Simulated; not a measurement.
# CaSiN: a trial structure relaxed, part 3 of 3

The task: take a trial cell of CaSiN to zero force and stress.

DFT PBE, scalar-relativistic, plane waves, PAW.

## Step 6: Full relaxation

The end of the coarse run is made exact in the group found at a tolerance of 0.06 Å and reduced to its primitive cell.

Contents of input.yaml:

```yaml
crystal:
  lattice:
    - [3.4861044676, 0.0, 0.0]
    - [-1.7430522338, 3.0190550292, 0.0]
    - [0.0, 0.0, 8.825035271]
  atoms:
    - { symbol: Ca, position: [0.0, 0.0, 0.5] }
    - { symbol: Ca, position: [0.0, 0.0, 0.0] }
    - { symbol: Si, position: [0.3333333333, 0.6666666667, 0.25] }
    - { symbol: Si, position: [0.6666666667, 0.3333333333, 0.75] }
    - { symbol: "N", position: [0.6666666667, 0.3333333333, 0.25] }
    - { symbol: "N", position: [0.3333333333, 0.6666666667, 0.75] }
basis:
  ecutwfc: 420
kpoints:
  mp_grid: { grid: [12, 12, 4] }
hamiltonian:
  xc: pbe
scf:
  occupations: { method: gaussian, width: 0.1 }
output:
  forces: true
  stress: true
  eigenvalues: true
relax:
  adjacent_minimum: "off"
  f_tol: 0.01
  max_steps: 80
  cell: { stress_tol: 0.05 }
```

Started as:

```bash
> dft run input.yaml --threads 1 --pin off --max-ram 2560MiB --backend cpu --events-out ev --progress --plain --runs-dir out
```

Output:

```text
Warning: RAYON_NUM_THREADS=1 ignored (pool sized by the plan → 1); use --threads N
Engine: dft, x86_64-unknown-linux-gnu
Pseudopotentials: kind: paw
Pseudopotential: Ca, paw, valence charge 10, recommended cutoff 420 eV (normal), Ca.paw
Pseudopotential: Si, paw, valence charge 4, recommended cutoff 420 eV (normal), Si.paw
Pseudopotential: N, paw, valence charge 5, recommended cutoff 420 eV (normal), N.paw
Functional definition: PBE
  parameter kappa = 0.804
  parameter beta = 0.06672455060314922
  exchange = pbe_x(kappa = kappa, mu = beta*pi^2/3)
  correlation = pbe_c(beta = beta)
Crystal: 6 atoms, lattice volume = 92.881 Å³
Basis set: ecut = 420 eV, 1799 PW (Γ), exchange–correlation on 48×48×120 points (8 copies of the dense FFT grid, shifted against one another)
Bands: 25, of which v1, the nominal top of the filled ones, is band 19 counted from 1 (18 counted from 0)
Symmetry: 24 space group operations
Space group: P63/mmc (ITA 194), of the structure as read, at distance tolerance 4.5e-5 Å
k-points: 57 of 576
Non-local potential: Ca, projectors of the file, l = 0: 3, l = 1: 2, l = 2: 2
Non-local potential: Si, projectors of the file, l = 0: 2, l = 1: 2, l = 2: 2
Non-local potential: N, projectors of the file, l = 0: 2, l = 1: 2, l = 2: 1
PAW form: soft (Blöchl's): semilocal exchange-correlation on the pseudo side does not see the compensation charge
PAW one-centre angular grid: Ca, 110 points (default); XC on 64 Gauss nodes
PAW one-centre angular grid: Si, 110 points (default); XC on 64 Gauss nodes
PAW one-centre angular grid: N, 110 points (default); XC on 64 Gauss nodes
Initial density: superposition of atomic densities (neutral atoms: chi_scale 0, normalization atom), corrected by the library's trained network
Initial wavefunctions: pseudopotential atomic-orbital guess
Functional: x = pbe(κ = 0.804, μ = 0.2195149727645171), c = pbe(β = 0.06672455060314922)
SCF iter   1: F=—  HF=-5673.579794 eV  |F-HF|=—  |Δ(HF+E_count)|=         —  Δρ=7.79e-3  dr2=1.03e-1  ethr=1.77e-3  ⟨swp⟩=7.5  Hψ=7886  notcnv=0  defer=2
preconditioner: auto → Kerker (q_TF=auto, 2.351 Å⁻¹)  [metal: Δε(μ)=0.014 eV  Ē_g=14.271 eV  σ=0.100 eV  W_gap=0.08  n_scr=24 (ndim 8)  ℏωp=22.5 eV  f_vac=0.000  D(μ)=2.54/eV (n_scr^D=24)]
SCF iter   2: F=—  HF=-5673.566155 eV  |F-HF|=—  |Δ(HF+E_count)|=   1.36e-2  Δρ=3.06e-3  dr2=2.07e-2  ethr=2.70e-4  ⟨swp⟩=1.4  Hψ=1901  notcnv=0  defer=24
SCF iter   3: F=—  HF=-5673.563146 eV  |F-HF|=—  |Δ(HF+E_count)|=   3.01e-3  Δρ=1.05e-3  dr2=2.31e-3  ethr=5.45e-5  ⟨swp⟩=1.8  Hψ=1557  notcnv=0  defer=24
SCF iter   4: F=—  HF=-5673.562808 eV  |F-HF|=—  |Δ(HF+E_count)|=   3.38e-4  Δρ=2.00e-4  dr2=4.20e-5  ethr=6.09e-6  ⟨swp⟩=2.1  Hψ=1674  notcnv=0  defer=24
SCF iter   5: F=—  HF=-5673.562785 eV  |F-HF|=—  |Δ(HF+E_count)|=   2.36e-5  Δρ=3.83e-5  dr2=1.97e-6  ethr=1.11e-7  ⟨swp⟩=2.1  Hψ=1951  notcnv=0  defer=44
SCF iter   6: F=-5673.562785 eV  HF=-5673.562785 eV  |F-HF|=3.12e-8  |Δ(HF+E_count)|=   2.03e-7  Δρ=9.34e-6  dr2=8.82e-8  ethr=2.63e-10  ⟨swp⟩=8.6  Hψ=7734  notcnv=0
SCF 1 converged in 6 iterations: F = -5673.562785 eV  dr2 = 8.82e-8
relax step   1: F+E_penalty+E_count = -5673.56278485 eV  Δ(F+E_penalty+E_count) = +0.000e0 eV  max|allowed force component| = 7.216e-16 eV/Å  Δτ_max = 0.0000 Å  P = +0.347 GPa  Ω = 92.881 Å³  (6 SCF iters, dr2 threshold 1.00e-7 eV, accepted)
Crystal: 6 atoms, lattice volume = 93.517 Å³
Basis set: ecut = 420 eV, 1823 PW (Γ), exchange–correlation on 48×48×120 points (8 copies of the dense FFT grid, shifted against one another)
Initial density: handed on by an earlier stage of this run
Initial wavefunctions: those handed on with the density
iter 1 solved again at ethr=1.52e-6 eV; its pass at ethr=3.10e-3 eV (dr2=5.76e-4 eV) is discarded
SCF iter   1: F=—  HF=-5673.562440 eV  |F-HF|=—  |Δ(HF+E_count)|=         —  Δρ=5.43e-4  dr2=5.91e-4  ethr=1.52e-6  ⟨swp⟩=2.2  Hψ=7802  notcnv=0
preconditioner: auto → Kerker (q_TF=auto, 2.348 Å⁻¹)  [metal: Δε(μ)=0.021 eV  Ē_g=14.254 eV  σ=0.100 eV  W_gap=0.12  n_scr=24 (ndim 8)  ℏωp=22.4 eV  f_vac=0.000  D(μ)=2.70/eV (n_scr^D=24)]
SCF iter   2: F=—  HF=-5673.562309 eV  |F-HF|=—  |Δ(HF+E_count)|=   1.31e-4  Δρ=2.32e-4  dr2=1.20e-4  ethr=1.52e-6  ⟨swp⟩=1.8  Hψ=1557  notcnv=0
SCF iter   3: F=—  HF=-5673.562280 eV  |F-HF|=—  |Δ(HF+E_count)|=   2.87e-5  Δρ=7.75e-5  dr2=1.17e-5  ethr=3.15e-7  ⟨swp⟩=1.8  Hψ=1569  notcnv=0
iter 4 did not close the SCF: its close was put off for the readings that it lacked (scf_convergence_deferred on its scf_iter line)
SCF iter   4: F=-5673.562277 eV  HF=-5673.562277 eV  |F-HF|=1.97e-7  |Δ(HF+E_count)|=   2.68e-6  Δρ=2.45e-5  dr2=5.39e-7  ethr=3.07e-8  ⟨swp⟩=2.1  Hψ=1717  notcnv=0
iter 5 did not close the SCF: its close was put off for the readings that it lacked (scf_convergence_deferred on its scf_iter line)
SCF iter   5: F=-5673.562277 eV  HF=-5673.562277 eV  |F-HF|=5.73e-9  |Δ(HF+E_count)|=   2.46e-8  Δρ=5.06e-6  dr2=2.38e-8  ethr=1.42e-9  ⟨swp⟩=2.0  Hψ=1986  notcnv=0
SCF iter   6: F=-5673.562277 eV  HF=-5673.562277 eV  |F-HF|=2.93e-9  |Δ(HF+E_count)|=   1.82e-9  Δρ=2.47e-6  dr2=4.80e-9  ethr=6.27e-11  ⟨swp⟩=1.8  Hψ=3998  notcnv=0
SCF 2 converged in 6 iterations: F = -5673.562277 eV  dr2 = 4.80e-9
relax step   2: F+E_penalty+E_count = -5673.56227746 eV  Δ(F+E_penalty+E_count) = +5.074e-4 eV  max|allowed force component| = 3.084e-16 eV/Å  Δτ_max = 0.0000 Å  P = -0.204 GPa  Ω = 93.517 Å³  energy of the carried Pulay correction = -8.170e-4 eV  (6 SCF iters, dr2 threshold 6.00e-7 eV, accepted)
Crystal: 6 atoms, lattice volume = 93.267 Å³
Basis set: ecut = 420 eV, 1811 PW (Γ), exchange–correlation on 48×48×120 points (8 copies of the dense FFT grid, shifted against one another)
iter 1 solved again at ethr=2.31e-7 eV; its pass at ethr=3.10e-3 eV (dr2=8.77e-5 eV) is discarded
SCF iter   1: F=—  HF=-5673.562915 eV  |F-HF|=—  |Δ(HF+E_count)|=         —  Δρ=2.15e-4  dr2=8.85e-5  ethr=2.31e-7  ⟨swp⟩=2.2  Hψ=7609  notcnv=0
preconditioner: auto → Kerker (q_TF=auto, 2.349 Å⁻¹)  [metal: Δε(μ)=0.022 eV  Ē_g=14.258 eV  σ=0.100 eV  W_gap=0.12  n_scr=24 (ndim 8)  ℏωp=22.4 eV  f_vac=0.000  D(μ)=2.67/eV (n_scr^D=24)]
SCF iter   2: F=—  HF=-5673.562869 eV  |F-HF|=—  |Δ(HF+E_count)|=   4.54e-5  Δρ=9.15e-5  dr2=1.71e-5  ethr=2.31e-7  ⟨swp⟩=1.8  Hψ=1580  notcnv=0
SCF iter   3: F=—  HF=-5673.562865 eV  |F-HF|=—  |Δ(HF+E_count)|=   4.09e-6  Δρ=3.05e-5  dr2=1.63e-6  ethr=4.51e-8  ⟨swp⟩=1.8  Hψ=1581  notcnv=0
iter 4 did not close the SCF: its close was put off for the readings that it lacked (scf_convergence_deferred on its scf_iter line)
SCF iter   4: F=-5673.562865 eV  HF=-5673.562865 eV  |F-HF|=2.99e-8  |Δ(HF+E_count)|=   3.65e-7  Δρ=9.41e-6  dr2=7.83e-8  ethr=4.30e-9  ⟨swp⟩=2.0  Hψ=1730  notcnv=0
iter 5 did not close the SCF: its close was put off for the readings that it lacked (scf_convergence_deferred on its scf_iter line)
SCF iter   5: F=-5673.562865 eV  HF=-5673.562865 eV  |F-HF|=8.03e-10  |Δ(HF+E_count)|=   2.92e-9  Δρ=1.89e-6  dr2=3.40e-9  ethr=2.06e-10  ⟨swp⟩=2.0  Hψ=1987  notcnv=0
SCF iter   6: F=-5673.562865 eV  HF=-5673.562865 eV  |F-HF|=4.86e-10  |Δ(HF+E_count)|=  3.26e-10  Δρ=9.79e-7  dr2=7.75e-10  ethr=8.94e-12  ⟨swp⟩=1.2  Hψ=3651  notcnv=0
SCF 3 converged in 6 iterations: F = -5673.562865 eV  dr2 = 7.75e-10
relax step   3: F+E_penalty+E_count = -5673.56286465 eV  Δ(F+E_penalty+E_count) = -5.872e-4 eV  max|allowed force component| = 4.287e-16 eV/Å  Δτ_max = 0.0000 Å  P = +0.010 GPa  Ω = 93.267 Å³  energy of the carried Pulay correction = -4.951e-4 eV  (6 SCF iters, dr2 threshold 3.05e-7 eV, accepted)
Initial wavefunctions: pseudopotential atomic-orbital guess (no wavefunctions were taken with the density)
iter 1 solved again at ethr=3.02e-7 eV; its pass at ethr=3.10e-3 eV (dr2=1.15e-4 eV) is discarded
SCF iter   1: F=—  HF=-5673.563439 eV  |F-HF|=—  |Δ(HF+E_count)|=         —  Δρ=1.93e-5  dr2=5.21e-8  ethr=3.02e-7  ⟨swp⟩=2.9  Hψ=11108  notcnv=0
eigensolver tolerance schedule: the retry pair's looser diagonalisation over-reported the residual by 2199.36 of it (diagonalisation noise at 0.27 of the residual, at the tolerance the schedule requests for it); recorded, not acted on — ethr = c·dr2/N_el stays at c = 1.0e-1
preconditioner: auto → Kerker (q_TF=auto, 2.349 Å⁻¹)  [metal: Δε(μ)=0.023 eV  Ē_g=14.259 eV  σ=0.100 eV  W_gap=0.13  n_scr=24 (ndim 8)  ℏωp=22.4 eV  f_vac=0.000  D(μ)=2.67/eV (n_scr^D=24)]
SCF iter   2: F=—  HF=-5673.563409 eV  |F-HF|=—  |Δ(HF+E_count)|=   3.01e-5  Δρ=9.54e-6  dr2=9.11e-9  ethr=1.37e-10  ⟨swp⟩=2.2  Hψ=2514  notcnv=0
SCF iter   3: F=—  HF=-5673.563409 eV  |F-HF|=—  |Δ(HF+E_count)|=   7.83e-8  Δρ=2.16e-6  dr2=5.40e-10  ethr=2.40e-11  ⟨swp⟩=2.0  Hψ=2051  notcnv=0
iter 4 did not close the SCF: its close was put off for the readings that it lacked (scf_convergence_deferred on its scf_iter line)
SCF iter   4: F=-5673.563409 eV  HF=-5673.563409 eV  |F-HF|=6.37e-12  |Δ(HF+E_count)|=   3.88e-9  Δρ=1.08e-7  dr2=4.11e-12  ethr=1.42e-12  ⟨swp⟩=2.0  Hψ=2054  notcnv=0
iter 5 did not close the SCF: its close was put off for the readings that it lacked (scf_convergence_deferred on its scf_iter line)
SCF iter   5: F=-5673.563409 eV  HF=-5673.563409 eV  |F-HF|=1.82e-12  |Δ(HF+E_count)|=  6.37e-12  Δρ=3.17e-8  dr2=7.99e-13  ethr=1.00e-12  ⟨swp⟩=1.0  Hψ=1425  notcnv=0
iter 6 did not close the SCF: its close was put off for the readings that it lacked (scf_convergence_deferred on its scf_iter line)
SCF iter   6: F=-5673.563409 eV  HF=-5673.563409 eV  |F-HF|=1.82e-12  |Δ(HF+E_count)|=  1.82e-12  Δρ=6.12e-9  dr2=4.39e-14  ethr=1.00e-12  ⟨swp⟩=1.0  Hψ=1425  notcnv=0
iter 7 did not close the SCF: its close was put off for the readings that it lacked (scf_convergence_deferred on its scf_iter line)
SCF iter   7: F=-5673.563409 eV  HF=-5673.563409 eV  |F-HF|=0.00e0  |Δ(HF+E_count)|=  9.09e-13  Δρ=1.32e-9  dr2=2.08e-15  ethr=1.00e-12  ⟨swp⟩=1.0  Hψ=1425  notcnv=0
SCF iter   8: F=-5673.563409 eV  HF=-5673.563409 eV  |F-HF|=9.09e-13  |Δ(HF+E_count)|=  9.09e-13  Δρ=3.50e-10  dr2=1.32e-16  ethr=1.00e-12  ⟨swp⟩=1.5  Hψ=3313  notcnv=0
SCF 4 converged in 8 iterations: F = -5673.563409 eV  dr2 = 1.32e-16
relax step   4: F+E_penalty+E_count = -5673.56340892 eV  Δ(F+E_penalty+E_count) = -5.443e-4 eV  max|allowed force component| = 4.564e-16 eV/Å  Δτ_max = 0.0000 Å  P = +0.019 GPa  Ω = 93.267 Å³  stress off target by 2.36e-2 GPa  SCF on the basis re-selected at this cell (its energy is not comparable with the rows above)  (8 SCF iters)
basis re-selected at this cell: Δ(F+E_penalty+E_count) = -5.443e-4 eV, ΔP = +0.009 GPa vs the last step (what re-selecting the basis moved, of the pressure what is left beyond the Pulay correction that the steps carried, after the strain that the cell walked since its last selection, with what the two solves' SCF thresholds leave and, on support functions, any second-order correction that the steps lacked; it is no measure of the basis error at this ecutwfc). This SCF's stress stands 2.36e-2 GPa from its target on what of the cell is left free (relax.cell.stress_tol is 5.00e-2 GPa) and its largest allowed force component is 4.56e-16 eV/Å (relax.f_tol is 1.00e-2 eV/Å): within both
SCF converged after 8 iterations
Free energy (F): -5673.563409 eV
Harris-Foulkes:  -5673.563409 eV  (|F-HF|=9.09e-13)
Internal energy: -5673.550050 eV  (E = F + TS)
E sigma→0 (E₀):  -5673.556729 eV
Entropy (-TS):   -0.013359 eV (-2.226 meV/atom)
Fermi energy:    9.680111 eV
--- Per-component energies (eV) ---
  E_band       = -197.966124
  E_kinetic    = 897.992559
  E_local      = -1728.887672  (includes V_loc(G=0)·N_el)
  E_nonlocal   = 270.331569
  E_hartree    = 561.992574
  E_xc         = -507.558581
  E_vxc        = -592.058835  (∫ρ·V_xc dr)
  E_paw        = -2994.058804  (= ΣΔE_a)
  E_vpaw       = -169.329063  (= ΣTr[D̂ρ^β])
  E_aug_tail   = 0.000169  (compensation charges beyond the density's cutoff)
  E_ewald      = -2173.361865
  E_smearing   = -0.013359  (= −TS)
  E_closure    = -0.000000  (closes the sum)
  Σ components = -5673.563409   (vs F -5673.563409, Δ=0.00e0)
--- Forces (eV/Å), atoms counted from 1 ---
  atom   1  Ca    -0.00000000     0.00000000    -0.00000000
  atom   2  Ca     0.00000000    -0.00000000    -0.00000000
  atom   3  Si     0.00000000    -0.00000000    -0.00000000
  atom   4  Si     0.00000000     0.00000000     0.00000000
  atom   5  N     -0.00000000     0.00000000     0.00000000
  atom   6  N     -0.00000000    -0.00000000    -0.00000000
  max |Σ_I F_I| component: 1.48e-16 eV/Å
--- Stress (GPa, compression-positive) ---
        0.023603       0.000000      -0.000000
       -0.000000       0.023603      -0.000000
       -0.000000      -0.000000       0.009424
  P = ⅓ Tr σ = 0.0189 GPa (0.189 kbar)
--- Band table (eV; the first three rows and the last of 57) ---
  k-point 0: bands = ["-31.1117", "-31.1099", "-12.3760", "-12.2678", "-11.9778", "-11.9778", "-11.9753", "-11.9753", "-6.7879", "-6.5020", "3.4087", "4.9825", "5.2536", "5.2536", "5.3423", "5.3423", "5.7806", "6.7856", "9.5679", "10.4849", "11.6137", "11.6137", "12.6042", "12.7092", "12.7092"]
  k-point 1: bands = ["-31.1114", "-31.1102", "-12.3606", "-12.2841", "-11.9774", "-11.9774", "-11.9756", "-11.9756", "-6.7465", "-6.5445", "3.5615", "4.5700", "5.2663", "5.2663", "5.3291", "5.3291", "6.1169", "6.7211", "9.6962", "10.3485", "11.7256", "11.7256", "12.4864", "12.4864", "12.6361"]
  k-point 2: bands = ["-31.1108", "-31.1108", "-12.3228", "-12.3228", "-11.9765", "-11.9765", "-11.9765", "-11.9765", "-6.6460", "-6.6460", "3.9848", "3.9848", "5.2975", "5.2975", "5.2975", "5.2975", "6.5058", "6.5058", "10.0182", "10.0182", "12.0457", "12.0457", "12.0457", "12.0457", "12.7783"]
  k-point 56: bands = ["-31.0619", "-31.0619", "-12.2372", "-12.2372", "-12.2339", "-12.2339", "-12.2050", "-12.2050", "-5.4430", "-5.4430", "0.7516", "0.7516", "2.7360", "2.7360", "6.0481", "6.0481", "8.2507", "8.2507", "10.5848", "10.5848", "12.3438", "12.3438", "12.7245", "12.7245", "14.1430"]
--- Relaxed structure (3 steps of the walk, 3 accepted, 1 SCFs on fresh bases) ---
  F+E_penalty+E_count = -5673.56340892 eV   max|allowed force component| = 4.564e-16 eV/Å   (the final SCF, on the basis selected at the relaxed cell)
  cell:  # Å, volume = 93.2673 Å³
    - [3.4870351899622576, 0.0, -2.5078213731326637e-19]
    - [-1.7435175949811288, 3.0198610583976104, 1.2539106865663306e-19]
    - [-6.3485223340010705e-19, -5.004027794384406e-34, 8.856988600934418]
  atoms:
    - { symbol: Ca, position: [-2.1666711874356403e-34, -1.027767663265233e-34, 0.5] }
    - { symbol: Ca, position: [1.0954972357635733e-34, 4.607234352568283e-35, -2.8415991605097044e-38] }
    - { symbol: Si, position: [0.3333333333333333, 0.6666666666666666, 0.25] }
    - { symbol: Si, position: [0.6666666666666666, 0.3333333333333333, 0.75] }
    - { symbol: N, position: [0.6666666666666666, 0.3333333333333333, 0.25] }
    - { symbol: N, position: [0.3333333333333333, 0.6666666666666666, 0.75] }
```

Wall time 19 s (1 thread of Intel Xeon Platinum 8488C (Sapphire Rapids), shared host); peak memory 0.48 GiB.

The steps of the relaxation:

| step | energy from step 1 (eV/cell) | largest force component (eV/Å) | pressure (GPa) | volume (Å³) |
| --- | --- | --- | --- | --- |
| 1 | 0.0000 | 0.0000 | 0.35 | 92.88 |
| 2 | 0.0005 | 0.0000 | -0.20 | 93.52 |
| 3 | -0.0001 | 0.0000 | 0.01 | 93.27 |
| 4 | -0.0006 | 0.0000 | 0.02 | 93.27 |

Step 1 is the start. Step 4 repeats the geometry before it on a plane-wave basis chosen anew for that cell, so its energy need not be comparable with the rows above.

|  | before | after | change |
| --- | --- | --- | --- |
| a (Å) | 3.486 | 3.487 | 0.0 % |
| b (Å) | 3.486 | 3.487 | 0.0 % |
| c (Å) | 8.825 | 8.857 | +0.4 % |
| volume (Å³/atom) | 15.48 | 15.54 | +0.4 % |
| shortest distance (Å) | 2.013 | 2.013 | 0.0 % |
| space group (0.01 Å) | P6_3/mmc | P6_3/mmc | same |

The run keeps the 24 symmetry operations of the start, so it could not have lowered the symmetry.

## Step 7: Changed: occupations.method methfessel_paxton, occupations.width 0.05

input.yaml: that of step 6 with these lines changed.

```diff
@@ -2,5 +2,5 @@
   lattice:
-    - [3.4861044676, 0.0, 0.0]
-    - [-1.7430522338, 3.0190550292, 0.0]
-    - [0.0, 0.0, 8.825035271]
+    - [3.48703519, 0.0, 0.0]
+    - [-1.743517595, 3.0198610584, 0.0]
+    - [0.0, 0.0, 8.8569886009]
   atoms:
@@ -19,11 +19,6 @@
 scf:
-  occupations: { method: gaussian, width: 0.1 }
+  occupations: { method: methfessel_paxton, width: 0.05 }
 output:
   forces: true
+  eigenvalues: true
   stress: true
-  eigenvalues: true
-relax:
-  adjacent_minimum: "off"
-  f_tol: 0.01
-  max_steps: 80
-  cell: { stress_tol: 0.05 }
```

Started as:

```bash
> dft run input.yaml --threads 1 --pin off --max-ram 2560MiB --backend cpu --events-out ev --progress --plain --runs-dir out
```

Output (excerpt; [...] marks lines left out):

```text
Warning: RAYON_NUM_THREADS=1 ignored (pool sized by the plan → 1); use --threads N
[...]
[... 5 set-up lines as earlier in the session ...]
[...]
Crystal: 6 atoms, lattice volume = 93.267 Å³
[...]
  atom   3  Si     0.00000000     0.00000000     0.00000000
  atom   4  Si     0.00000000    -0.00000000     0.00000000
  atom   5  N      0.00000000    -0.00000000     0.00000000
  atom   6  N      0.00000000     0.00000000     0.00000000
[...]
--- Stress (GPa, compression-positive) ---
        0.023564       0.000000       0.000000
        0.000000       0.023564       0.000000
        0.000000       0.000000      -0.119286
  P = ⅓ Tr σ = -0.0241 GPa (-0.241 kbar)
--- Band table (eV; the first three rows and the last of 57) ---
[... band rows left out ...]
[...]
```

It took 4.3 s on 1 thread of Intel Xeon Platinum 8488C (Sapphire Rapids), shared host; peak memory 0.45 GiB.

```tsv
run	ending	energy change	pressure (GPa)	gap (eV)	force (eV/Å)	cycles	time
step 6	converged	0	0.0	0.00	0.00	-	19 s
variant	converged	+0.1 meV/atom (σ→0)	0.0	0.00	0.00	6	4.3 s
```

Changing the smearing hardly moves the energy: +0.1 meV/atom.

## Step 8: What came out

What follows sums up all 3 parts. Changes of volume or cell count from the first structure of part 1.

| quantity | value |
| --- | --- |
| symmetry at the end (tolerance 0.05 Å) | space group P6_3/mmc (No. 194) |
| conventional cell | a = 3.487 Å, b = 3.487 Å, c = 8.857 Å, α = 90.00°, β = 90.00°, γ = 120.00° |
| volume | 15.54 Å³/atom |
| energy over the elements (uncorrected; H, N, O, F and Cl as molecules) | -0.03 eV/atom |
| gap on the mesh | none (metal) |

In words: The space group P6_3/mmc (No. 194) is kept, and the volume per atom shrinks by 7.9 % from the first guess. The formation energy of this structure is too near zero to say whether it is bound against the elements. No finished test with a distortion of lower symmetry is shown, so the end may be a saddle point. Some metallic runs here have no spin polarisation while others do, so their energies compare only roughly. Other magnetic orders were not searched.
